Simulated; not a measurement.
**K2Sn2O3: a relaxation**

The task: find the equilibrium cell of K2Sn2O3.

Program: an electronic-structure code. Level of theory: DFT PBE, scalar-relativistic, plane waves, PAW. These are calculated values, not measurements.

## 1. The starting structure

The structure is trigonal, space group R-3m (No. 166). Conventional cell: a = 6.001 Å, b = 6.001 Å, c = 14.327 Å, α = 90.00°, β = 90.00°, γ = 120.00°. K (site symmetry -3m) has 6 O at 2.95 Å as nearest neighbours. K (site symmetry -3m) is surrounded by 6 O at 3.00 Å. Sn (site symmetry 3m) is surrounded by 3 O at 2.03 Å. O (site symmetry 2/m) is surrounded by 2 Sn at 2.03 Å.

Coordinates:

```cif
data_structure
_symmetry_space_group_name_H-M 'R-3m:H'
_symmetry_Int_Tables_number 166
_cell_length_a 6.0010
_cell_length_b 6.0010
_cell_length_c 14.3270
_cell_angle_alpha 90.000
_cell_angle_beta 90.000
_cell_angle_gamma 120.000
_cell_volume 446.82
loop_
_atom_site_label
_atom_site_type_symbol
_atom_site_symmetry_multiplicity
_atom_site_Wyckoff_symbol
_atom_site_fract_x
_atom_site_fract_y
_atom_site_fract_z
_atom_site_occupancy
K1 K 3 a 0.00000 0.00000 0.00000 1
K2 K 3 b 0.33333 0.66667 0.16667 1
Sn1 Sn 6 c 0.33333 0.66667 0.90680 1
O1 O 9 d 0.16667 0.33333 0.83333 1
```

The structure comes from the Crystallography Open Database.

## 2. Quick check of gap, pressure and forces

input.yaml reads:

```yaml
crystal:
  lattice:
    - [3.000500336, 1.7323396767, 4.77567]
    - [-3.000500336, 1.7323396767, 4.77567]
    - [0.0, -3.4646793534, 4.77567]
  atoms:
    - { symbol: K, position: [0.0, 0.0, 0.0] }
    - { symbol: K, position: [0.5, 0.5, 0.5] }
    - { symbol: Sn, position: [0.24013, 0.24013, 0.24013] }
    - { symbol: Sn, position: [0.75987, 0.75987, 0.75987] }
    - { symbol: O, position: [0.0, 0.0, 0.5] }
    - { symbol: O, position: [0.5, 0.0, 0.0] }
    - { symbol: O, position: [0.0, 0.5, 0.0] }
basis:
  ecutwfc: 420
kpoints:
  mp_grid: { grid: [6, 6, 6] }
hamiltonian:
  xc: pbe
scf:
  occupations: { method: gaussian, width: 0.1 }
output:
  forces: true
  stress: true
  eigenvalues: true
```

Launch:

```sh
dft run input.yaml --threads 4 --pin off --max-ram 9216MiB --backend cpu --events-out ev --progress --plain --runs-dir out
```

Standard output (excerpt; [...] marks lines left out):

```text
Warning: RAYON_NUM_THREADS=4 ignored (pool sized by the plan → 4); use --threads N
[...]
Pseudopotentials: kind: paw
Pseudopotential: K, paw, valence charge 9, recommended cutoff 420 eV (normal), K.paw
Pseudopotential: Sn, paw, valence charge 14, recommended cutoff 420 eV (normal), Sn.paw
Pseudopotential: O, paw, valence charge 6, recommended cutoff 420 eV (normal), O.paw
Functional definition: PBE
[...]
Crystal: 7 atoms, lattice volume = 148.940 Å³
Basis set: ecut = 420 eV, 2871 PW (Γ), exchange–correlation on 80×80×80 points (8 copies of the dense FFT grid, shifted against one another)
Bands: 39, of which v1, the nominal top of the filled ones, is band 32 counted from 1 (31 counted from 0)
Symmetry: 12 space group operations
Space group: R-3m (ITA 166), of the structure as read, at distance tolerance 5.3e-5 Å
k-points: 32 of 216
[...]
SCF iter   1: F=—  HF=-16828.804201 eV  |F-HF|=—  |Δ(HF+E_count)|=         —  Δρ=1.09e-3  dr2=1.57e-3  ethr=1.77e-3  ⟨swp⟩=9.0  Hψ=6094  notcnv=0
[...]
SCF iter   7: F=-16828.806141 eV  HF=-16828.806141 eV  |F-HF|=1.08e-9  |Δ(HF+E_count)|=   1.88e-8  Δρ=1.56e-6  dr2=4.21e-9  ethr=1.56e-10  ⟨swp⟩=9.6  Hψ=5501  notcnv=0
[...]
SCF converged after 7 iterations
Free energy (F): -16828.806141 eV
[...]
E sigma→0 (E₀):  -16828.806141 eV
Fermi energy:    7.471738 eV
[...]
--- Forces (eV/Å), atoms counted from 1 ---
  atom   1  K      0.00000000    -0.00000000    -0.00000000
  atom   2  K     -0.00000000     0.00000000    -0.00000000
  atom   3  Sn    -0.00000000    -0.00000000     0.93694755
  atom   4  Sn    -0.00000000     0.00000000    -0.93694755
  atom   5  O     -0.00000000     0.00000000    -0.00000000
  atom   6  O     -0.00000000     0.00000000     0.00000000
  atom   7  O      0.00000000    -0.00000000    -0.00000000
[...]
--- Stress (GPa, compression-positive) ---
        3.832857       0.000000       0.000000
        0.000000       3.832857       0.000000
        0.000000       0.000000       2.804578
  P = ⅓ Tr σ = 3.4901 GPa (34.901 kbar)
--- Band table (eV; the first three rows and the last of 32) ---
[...]
```

Wall time 0.96 s (4 threads of AMD EPYC 9B45 (Zen 5), shared host); peak memory 0.58 GiB.

The probe gives pressure 3.5 GPa, largest force 0.94 eV/Å, gap on this mesh 1.09 eV. 

## 3. A loose first relaxation

input.yaml, as its differences from that of step 2:

```diff
@@ -25 +25,6 @@
   eigenvalues: true
+relax:
+  adjacent_minimum: "off"
+  f_tol: 0.05
+  max_steps: 80
+  cell: { stress_tol: 0.5 }
```

Launch:

```sh
dft run input.yaml --threads 4 --pin off --max-ram 9216MiB --backend cpu --events-out ev --progress --plain --runs-dir out
```

Standard output:

```text
Warning: RAYON_NUM_THREADS=4 ignored (pool sized by the plan → 4); use --threads N
Engine: dft, x86_64-unknown-linux-gnu
Pseudopotentials: kind: paw
Pseudopotential: K, paw, valence charge 9, recommended cutoff 420 eV (normal), K.paw
Pseudopotential: Sn, paw, valence charge 14, recommended cutoff 420 eV (normal), Sn.paw
Pseudopotential: O, paw, valence charge 6, recommended cutoff 420 eV (normal), O.paw
Functional definition: PBE
  parameter kappa = 0.804
  parameter beta = 0.06672455060314922
  exchange = pbe_x(kappa = kappa, mu = beta*pi^2/3)
  correlation = pbe_c(beta = beta)
Crystal: 7 atoms, lattice volume = 148.940 Å³
Basis set: ecut = 420 eV, 2871 PW (Γ), exchange–correlation on 80×80×80 points (8 copies of the dense FFT grid, shifted against one another)
Bands: 39, of which v1, the nominal top of the filled ones, is band 32 counted from 1 (31 counted from 0)
Symmetry: 12 space group operations
Space group: R-3m (ITA 166), of the structure as read, at distance tolerance 5.3e-5 Å
k-points: 32 of 216
Non-local potential: K, projectors of the file, l = 0: 3, l = 1: 2, l = 2: 2
Non-local potential: Sn, projectors of the file, l = 0: 2, l = 1: 2, l = 2: 2, l = 3: 2
Non-local potential: O, projectors of the file, l = 0: 2, l = 1: 2, l = 2: 1
PAW form: soft (Blöchl's): semilocal exchange-correlation on the pseudo side does not see the compensation charge
PAW one-centre angular grid: K, 110 points (default); XC on 64 Gauss nodes
PAW one-centre angular grid: Sn, 590 points (default); XC on 64 Gauss nodes
PAW one-centre angular grid: O, 110 points (default); XC on 64 Gauss nodes
Initial density: superposition of atomic densities (neutral atoms: chi_scale 0, normalization atom), corrected by the library's trained network
Initial wavefunctions: pseudopotential atomic-orbital guess
Functional: x = pbe(κ = 0.804, μ = 0.2195149727645171), c = pbe(β = 0.06672455060314922)
SCF iter   1: F=—  HF=-16828.804201 eV  |F-HF|=—  |Δ(HF+E_count)|=         —  Δρ=1.09e-3  dr2=1.57e-3  ethr=1.77e-3  ⟨swp⟩=9.0  Hψ=6094  notcnv=0
preconditioner: auto → Resta (q_TF=auto, 2.370 Å⁻¹)  ε∞=2.9  [insulator: Δε(μ)=1.085 eV  Ē_g=17.078 eV  σ=0.100 eV  W_gap=1.00  n_scr=26 (ndim 8)  ℏωp=23.6 eV  f_vac=0.049  D(μ)=0.00/eV (n_scr^D=0)  ε∞_Penn≈2.9]
SCF iter   2: F=—  HF=-16828.805817 eV  |F-HF|=—  |Δ(HF+E_count)|=   1.62e-3  Δρ=6.67e-4  dr2=4.39e-4  ethr=2.46e-6  ⟨swp⟩=3.0  Hψ=2753  notcnv=0
SCF iter   3: F=—  HF=-16828.805973 eV  |F-HF|=—  |Δ(HF+E_count)|=   1.56e-4  Δρ=3.11e-4  dr2=1.14e-4  ethr=6.86e-7  ⟨swp⟩=2.0  Hψ=1542  notcnv=0
SCF iter   4: F=—  HF=-16828.806124 eV  |F-HF|=—  |Δ(HF+E_count)|=   1.52e-4  Δρ=7.01e-5  dr2=9.63e-6  ethr=1.79e-7  ⟨swp⟩=3.0  Hψ=2134  notcnv=0
SCF iter   5: F=—  HF=-16828.806141 eV  |F-HF|=—  |Δ(HF+E_count)|=   1.63e-5  Δρ=2.71e-5  dr2=1.57e-6  ethr=1.50e-8  ⟨swp⟩=3.0  Hψ=2127  notcnv=0
SCF iter   6: F=—  HF=-16828.806141 eV  |F-HF|=—  |Δ(HF+E_count)|=   1.03e-7  Δρ=7.65e-6  dr2=1.37e-7  ethr=2.45e-9  ⟨swp⟩=2.0  Hψ=1513  notcnv=0
SCF iter   7: F=-16828.806141 eV  HF=-16828.806141 eV  |F-HF|=1.04e-9  |Δ(HF+E_count)|=   1.87e-8  Δρ=1.54e-6  dr2=4.13e-9  ethr=1.56e-10  ⟨swp⟩=10.5  Hψ=6234  notcnv=0
SCF 1 converged in 7 iterations: F = -16828.806141 eV  dr2 = 4.13e-9
relax step   1: F+E_penalty+E_count = -16828.80614057 eV  Δ(F+E_penalty+E_count) = +0.000e0 eV  max|allowed force component| = 9.369e-1 eV/Å  Δτ_max = 0.0000 Å  P = +3.490 GPa  Ω = 148.940 Å³  (7 SCF iters, dr2 threshold 1.00e-7 eV, accepted)
Crystal: 7 atoms, lattice volume = 155.991 Å³
Basis set: ecut = 420 eV, 3035 PW (Γ), exchange–correlation on 80×80×80 points (8 copies of the dense FFT grid, shifted against one another)
Initial density: handed on by an earlier stage of this run
Initial wavefunctions: those handed on with the density
iter 1 solved again at ethr=1.93e-5 eV; its pass at ethr=3.10e-3 eV (dr2=1.23e-2 eV) is discarded
SCF iter   1: F=—  HF=-16828.884829 eV  |F-HF|=—  |Δ(HF+E_count)|=         —  Δρ=2.73e-3  dr2=1.24e-2  ethr=1.93e-5  ⟨swp⟩=1.2  Hψ=7364  notcnv=0
preconditioner: auto → Resta (q_TF=auto, 2.352 Å⁻¹)  ε∞=2.9  [insulator: Δε(μ)=1.208 eV  Ē_g=16.910 eV  σ=0.100 eV  W_gap=1.00  n_scr=26 (ndim 8)  ℏωp=23.0 eV  f_vac=0.067  D(μ)=0.00/eV (n_scr^D=0)  ε∞_Penn≈2.9]
SCF iter   2: F=—  HF=-16828.882105 eV  |F-HF|=—  |Δ(HF+E_count)|=   2.72e-3  Δρ=1.08e-3  dr2=3.62e-3  ethr=1.93e-5  ⟨swp⟩=2.0  Hψ=1564  notcnv=0
SCF iter   3: F=—  HF=-16828.881646 eV  |F-HF|=—  |Δ(HF+E_count)|=   4.59e-4  Δρ=1.02e-3  dr2=1.37e-3  ethr=5.65e-6  ⟨swp⟩=2.3  Hψ=1745  notcnv=0
SCF iter   4: F=—  HF=-16828.881431 eV  |F-HF|=—  |Δ(HF+E_count)|=   2.15e-4  Δρ=1.92e-4  dr2=5.10e-5  ethr=2.14e-6  ⟨swp⟩=2.1  Hψ=1886  notcnv=0
SCF iter   5: F=—  HF=-16828.881475 eV  |F-HF|=—  |Δ(HF+E_count)|=   4.43e-5  Δρ=4.70e-5  dr2=3.57e-6  ethr=7.97e-8  ⟨swp⟩=2.0  Hψ=1557  notcnv=0
SCF iter   6: F=-16828.881478 eV  HF=-16828.881478 eV  |F-HF|=1.50e-7  |Δ(HF+E_count)|=   2.44e-6  Δρ=9.34e-6  dr2=1.45e-7  ethr=1.09e-9  ⟨swp⟩=8.6  Hψ=6109  notcnv=0
SCF 2 converged in 6 iterations: F = -16828.881478 eV  dr2 = 1.45e-7
relax step   2: F+E_penalty+E_count = -16828.88147795 eV  Δ(F+E_penalty+E_count) = -7.534e-2 eV  max|allowed force component| = 1.661e-1 eV/Å  Δτ_max = 0.0015 Å  P = +0.440 GPa  Ω = 155.991 Å³  energy of the carried Pulay correction = -1.254e-2 eV  (6 SCF iters, dr2 threshold 7.00e-7 eV, accepted)
Crystal: 7 atoms, lattice volume = 156.158 Å³
Basis set: ecut = 420 eV, 3059 PW (Γ), exchange–correlation on 80×80×80 points (8 copies of the dense FFT grid, shifted against one another)
iter 1 solved again at ethr=1.38e-6 eV; its pass at ethr=3.10e-3 eV (dr2=8.80e-4 eV) is discarded
SCF iter   1: F=—  HF=-16828.884727 eV  |F-HF|=—  |Δ(HF+E_count)|=         —  Δρ=8.30e-4  dr2=8.53e-4  ethr=1.38e-6  ⟨swp⟩=2.3  Hψ=6602  notcnv=0
preconditioner: auto → Resta (q_TF=auto, 2.351 Å⁻¹)  ε∞=2.9  [insulator: Δε(μ)=1.214 eV  Ē_g=16.871 eV  σ=0.100 eV  W_gap=1.00  n_scr=26 (ndim 8)  ℏωp=23.0 eV  f_vac=0.063  D(μ)=0.00/eV (n_scr^D=0)  ε∞_Penn≈2.9]
SCF iter   2: F=—  HF=-16828.884549 eV  |F-HF|=—  |Δ(HF+E_count)|=   1.77e-4  Δρ=3.54e-4  dr2=2.45e-4  ethr=1.33e-6  ⟨swp⟩=2.1  Hψ=1642  notcnv=0
SCF iter   3: F=—  HF=-16828.884518 eV  |F-HF|=—  |Δ(HF+E_count)|=   3.12e-5  Δρ=2.24e-4  dr2=7.74e-5  ethr=3.83e-7  ⟨swp⟩=2.0  Hψ=1595  notcnv=0
SCF iter   4: F=—  HF=-16828.884505 eV  |F-HF|=—  |Δ(HF+E_count)|=   1.34e-5  Δρ=4.04e-5  dr2=2.60e-6  ethr=1.21e-7  ⟨swp⟩=2.1  Hψ=1888  notcnv=0
SCF iter   5: F=-16828.884506 eV  HF=-16828.884505 eV  |F-HF|=1.88e-7  |Δ(HF+E_count)|=   7.22e-7  Δρ=1.41e-5  dr2=4.00e-7  ethr=1.09e-9  ⟨swp⟩=8.4  Hψ=6146  notcnv=0
SCF 3 converged in 5 iterations: F = -16828.884506 eV  dr2 = 4.00e-7
relax step   3: F+E_penalty+E_count = -16828.88450563 eV  Δ(F+E_penalty+E_count) = -3.028e-3 eV  max|allowed force component| = 1.135e-3 eV/Å  Δτ_max = 0.0101 Å  P = +0.038 GPa  Ω = 156.158 Å³  energy of the carried Pulay correction = -1.283e-2 eV  (5 SCF iters, dr2 threshold 7.00e-7 eV, accepted)
Initial wavefunctions: pseudopotential atomic-orbital guess (no wavefunctions were taken with the density)
iter 1 solved again at ethr=1.14e-7 eV; its pass at ethr=3.10e-3 eV (dr2=7.32e-5 eV) is discarded
SCF iter   1: F=—  HF=-16828.900503 eV  |F-HF|=—  |Δ(HF+E_count)|=         —  Δρ=3.30e-4  dr2=2.44e-5  ethr=1.14e-7  ⟨swp⟩=3.9  Hψ=9285  notcnv=0
preconditioner: auto → Resta (q_TF=auto, 2.351 Å⁻¹)  ε∞=2.9  [insulator: Δε(μ)=1.223 eV  Ē_g=16.878 eV  σ=0.100 eV  W_gap=1.00  n_scr=26 (ndim 8)  ℏωp=23.0 eV  f_vac=0.063  D(μ)=0.00/eV (n_scr^D=0)  ε∞_Penn≈2.9]
SCF iter   2: F=—  HF=-16828.900998 eV  |F-HF|=—  |Δ(HF+E_count)|=   4.95e-4  Δρ=1.60e-4  dr2=1.03e-5  ethr=3.81e-8  ⟨swp⟩=2.0  Hψ=1888  notcnv=0
SCF iter   3: F=—  HF=-16828.901132 eV  |F-HF|=—  |Δ(HF+E_count)|=   1.34e-4  Δρ=7.87e-5  dr2=1.48e-6  ethr=1.62e-8  ⟨swp⟩=2.0  Hψ=1600  notcnv=0
SCF iter   4: F=—  HF=-16828.901164 eV  |F-HF|=—  |Δ(HF+E_count)|=   3.24e-5  Δρ=3.82e-6  dr2=2.11e-8  ethr=2.31e-9  ⟨swp⟩=2.0  Hψ=1888  notcnv=0
SCF iter   5: F=-16828.901164 eV  HF=-16828.901164 eV  |F-HF|=3.46e-10  |Δ(HF+E_count)|=   1.92e-8  Δρ=9.56e-7  dr2=1.62e-9  ethr=1.09e-11  ⟨swp⟩=7.6  Hψ=5648  notcnv=0
SCF 4 converged in 5 iterations: F = -16828.901164 eV  dr2 = 1.62e-9
relax step   4: F+E_penalty+E_count = -16828.90116442 eV  Δ(F+E_penalty+E_count) = -1.666e-2 eV  max|allowed force component| = 2.883e-3 eV/Å  Δτ_max = 0.0000 Å  P = +0.199 GPa  Ω = 156.158 Å³  stress off target by 2.52e-1 GPa  SCF on the basis re-selected at this cell (its energy is not comparable with the rows above)  (5 SCF iters)
basis re-selected at this cell: Δ(F+E_penalty+E_count) = -1.666e-2 eV, ΔP = +0.161 GPa vs the last step (what re-selecting the basis moved, of the pressure what is left beyond the Pulay correction that the steps carried, after the strain that the cell walked since its last selection, with what the two solves' SCF thresholds leave and, on support functions, any second-order correction that the steps lacked; it is no measure of the basis error at this ecutwfc). This SCF's stress stands 2.52e-1 GPa from its target on what of the cell is left free (relax.cell.stress_tol is 5.00e-1 GPa) and its largest allowed force component is 2.88e-3 eV/Å (relax.f_tol is 5.00e-2 eV/Å): within both
SCF converged after 5 iterations
Free energy (F): -16828.901164 eV
Harris-Foulkes:  -16828.901164 eV  (|F-HF|=3.46e-10)
Internal energy: -16828.901164 eV  (E = F + TS)
E sigma→0 (E₀):  -16828.901164 eV
Fermi energy:    6.886061 eV
--- Per-component energies (eV) ---
  E_band       = -491.464925
  E_kinetic    = 1406.323646
  E_local      = -4894.053895  (includes V_loc(G=0)·N_el)
  E_nonlocal   = 106.170012
  E_hartree    = 2287.453701
  E_xc         = -1256.294676
  E_vxc        = -803.742123  (∫ρ·V_xc dr)
  E_paw        = -10314.203532  (= ΣΔE_a)
  E_vpaw       = -881.077476  (= ΣTr[D̂ρ^β])
  E_aug_tail   = 0.007186  (compensation charges beyond the density's cutoff)
  E_ewald      = -4164.303607
  E_smearing   = -0.000000  (= −TS)
  E_closure    = 0.000000  (closes the sum)
  Σ components = -16828.901164   (vs F -16828.901164, Δ=0.00e0)
--- Forces (eV/Å), atoms counted from 1 ---
  atom   1  K     -0.00000000     0.00000000    -0.00000000
  atom   2  K      0.00000000    -0.00000000    -0.00000000
  atom   3  Sn    -0.00000000    -0.00000000     0.00288295
  atom   4  Sn     0.00000000     0.00000000    -0.00288295
  atom   5  O     -0.00000000     0.00000000     0.00000000
  atom   6  O     -0.00000000    -0.00000000    -0.00000000
  atom   7  O      0.00000000    -0.00000000     0.00000000
  max |Σ_I F_I| component: 4.63e-18 eV/Å
--- Stress (GPa, compression-positive) ---
        0.251665      -0.000000       0.000000
       -0.000000       0.251665       0.000000
        0.000000       0.000000       0.094351
  P = ⅓ Tr σ = 0.1992 GPa (1.992 kbar)
--- Band table (eV; the first three rows and the last of 32) ---
  k-point 0: bands = ["-23.9934", "-23.9189", "-15.2099", "-15.2099", "-14.8715", "-14.8715", "-14.7557", "-14.7557", "-14.7433", "-14.7433", "-14.7117", "-14.7043", "-12.0867", "-10.6855", "-10.6855", "-7.5874", "-7.5229", "-7.5229", "-7.4446", "-7.4446", "-7.3841", "-2.4994", "1.4810", "1.5560", "1.5560", "2.7456", "3.3946", "3.3946", "4.2830", "4.2830", "4.3696", "6.2778", "7.4999", "7.4999", "8.7659", "10.8779", "11.7324", "11.7324", "12.0638"]
  k-point 1: bands = ["-23.9930", "-23.9191", "-15.2088", "-15.1940", "-14.8972", "-14.8725", "-14.7570", "-14.7552", "-14.7442", "-14.7442", "-14.7104", "-14.7028", "-12.0147", "-10.7881", "-10.6875", "-7.5867", "-7.5146", "-7.5081", "-7.4464", "-7.4389", "-7.3721", "-2.3286", "0.8835", "1.5710", "2.0197", "2.7759", "3.3935", "3.3953", "4.0676", "4.2034", "4.3019", "5.7538", "7.7721", "8.1606", "9.1588", "10.6799", "11.4960", "11.6515", "11.9645"]
  k-point 2: bands = ["-23.9924", "-23.9194", "-15.2067", "-15.1510", "-14.9598", "-14.8746", "-14.7574", "-14.7538", "-14.7464", "-14.7463", "-14.7074", "-14.7017", "-11.8263", "-11.0351", "-10.6915", "-7.5856", "-7.4969", "-7.4844", "-7.4511", "-7.4257", "-7.3458", "-1.8916", "0.1706", "1.6032", "2.3355", "2.9264", "3.4297", "3.4694", "3.6366", "3.9222", "4.2752", "5.0382", "8.4320", "9.0891", "9.9446", "10.4917", "10.8785", "11.5808", "11.8147"]
  k-point 31: bands = ["-23.9923", "-23.9191", "-15.2061", "-15.2061", "-14.8766", "-14.8766", "-14.7541", "-14.7541", "-14.7451", "-14.7451", "-14.7078", "-14.7065", "-12.1195", "-10.6956", "-10.6956", "-7.5987", "-7.4854", "-7.4854", "-7.4482", "-7.4482", "-7.2717", "-2.6850", "1.4249", "1.4249", "1.8726", "2.8241", "3.3518", "3.3518", "4.2002", "4.2002", "4.3785", "5.2619", "8.6911", "9.5106", "9.5106", "9.5358", "9.5358", "11.4690", "11.4690"]
--- Relaxed structure (3 steps of the walk, 3 accepted, 1 SCFs on fresh bases) ---
  F+E_penalty+E_count = -16828.90116442 eV   max|allowed force component| = 2.883e-3 eV/Å   (the final SCF, on the basis selected at the relaxed cell)
  cell:  # Å, volume = 156.1585 Å³
    - [3.061545784191907, 1.7675842826395614, 4.80942846856562]
    - [-3.061545784191907, 1.7675842826395614, 4.80942846856562]
    - [-5.276348009477467e-34, -3.535168565279123, 4.80942846856562]
  atoms:
    - { symbol: K, position: [1.9456932818585311e-35, 3.9235260402141744e-34, 2.987756546243593e-35] }
    - { symbol: K, position: [0.5000000000000001, 0.5000000000000001, 0.5000000000000001] }
    - { symbol: Sn, position: [0.2409372907060525, 0.2409372907060525, 0.24093729070605252] }
    - { symbol: Sn, position: [0.7590627092939477, 0.7590627092939477, 0.7590627092939478] }
    - { symbol: O, position: [-2.7755575615628914e-17, -2.7755575615628914e-17, 0.5000000000000001] }
    - { symbol: O, position: [0.5, 2.7755575615628914e-17, 0.0] }
    - { symbol: O, position: [2.7755575615628914e-17, 0.5, 0.0] }
```

It took 3.9 s on 4 threads of AMD EPYC 9B45 (Zen 5), shared host; peak memory 0.65 GiB.

Relaxation path:

```
step  energy from step 1 (eV/cell)  largest force component (eV/Å)  pressure (GPa)  volume (Å³)
   1                        0.0000                          0.9369            3.49       148.94
   2                       -0.0753                          0.1661            0.44       155.99
   3                       -0.0784                          0.0011            0.04       156.16
   4                       -0.0950                          0.0029            0.20       156.16
```

Step 1 is the start. Step 4 repeats the geometry before it on a plane-wave basis chosen anew for that cell, so its energy need not be comparable with the rows above.

Lengths and angles in the start's conventional setting:

|  | before | after | change |
| --- | --- | --- | --- |
| a (Å) | 6.001 | 6.123 | +2.0 % |
| b (Å) | 6.001 | 6.123 | +2.0 % |
| c (Å) | 14.327 | 14.428 | +0.7 % |
| volume (Å³/atom) | 21.28 | 22.31 | +4.8 % |
| shortest distance (Å) | 2.027 | 2.067 | +2.0 % |
| space group (0.01 Å) | R-3m | R-3m | same |

The run keeps the 12 symmetry operations of the start, so it could not have lowered the symmetry.

(Continued in part 2 of 2.)
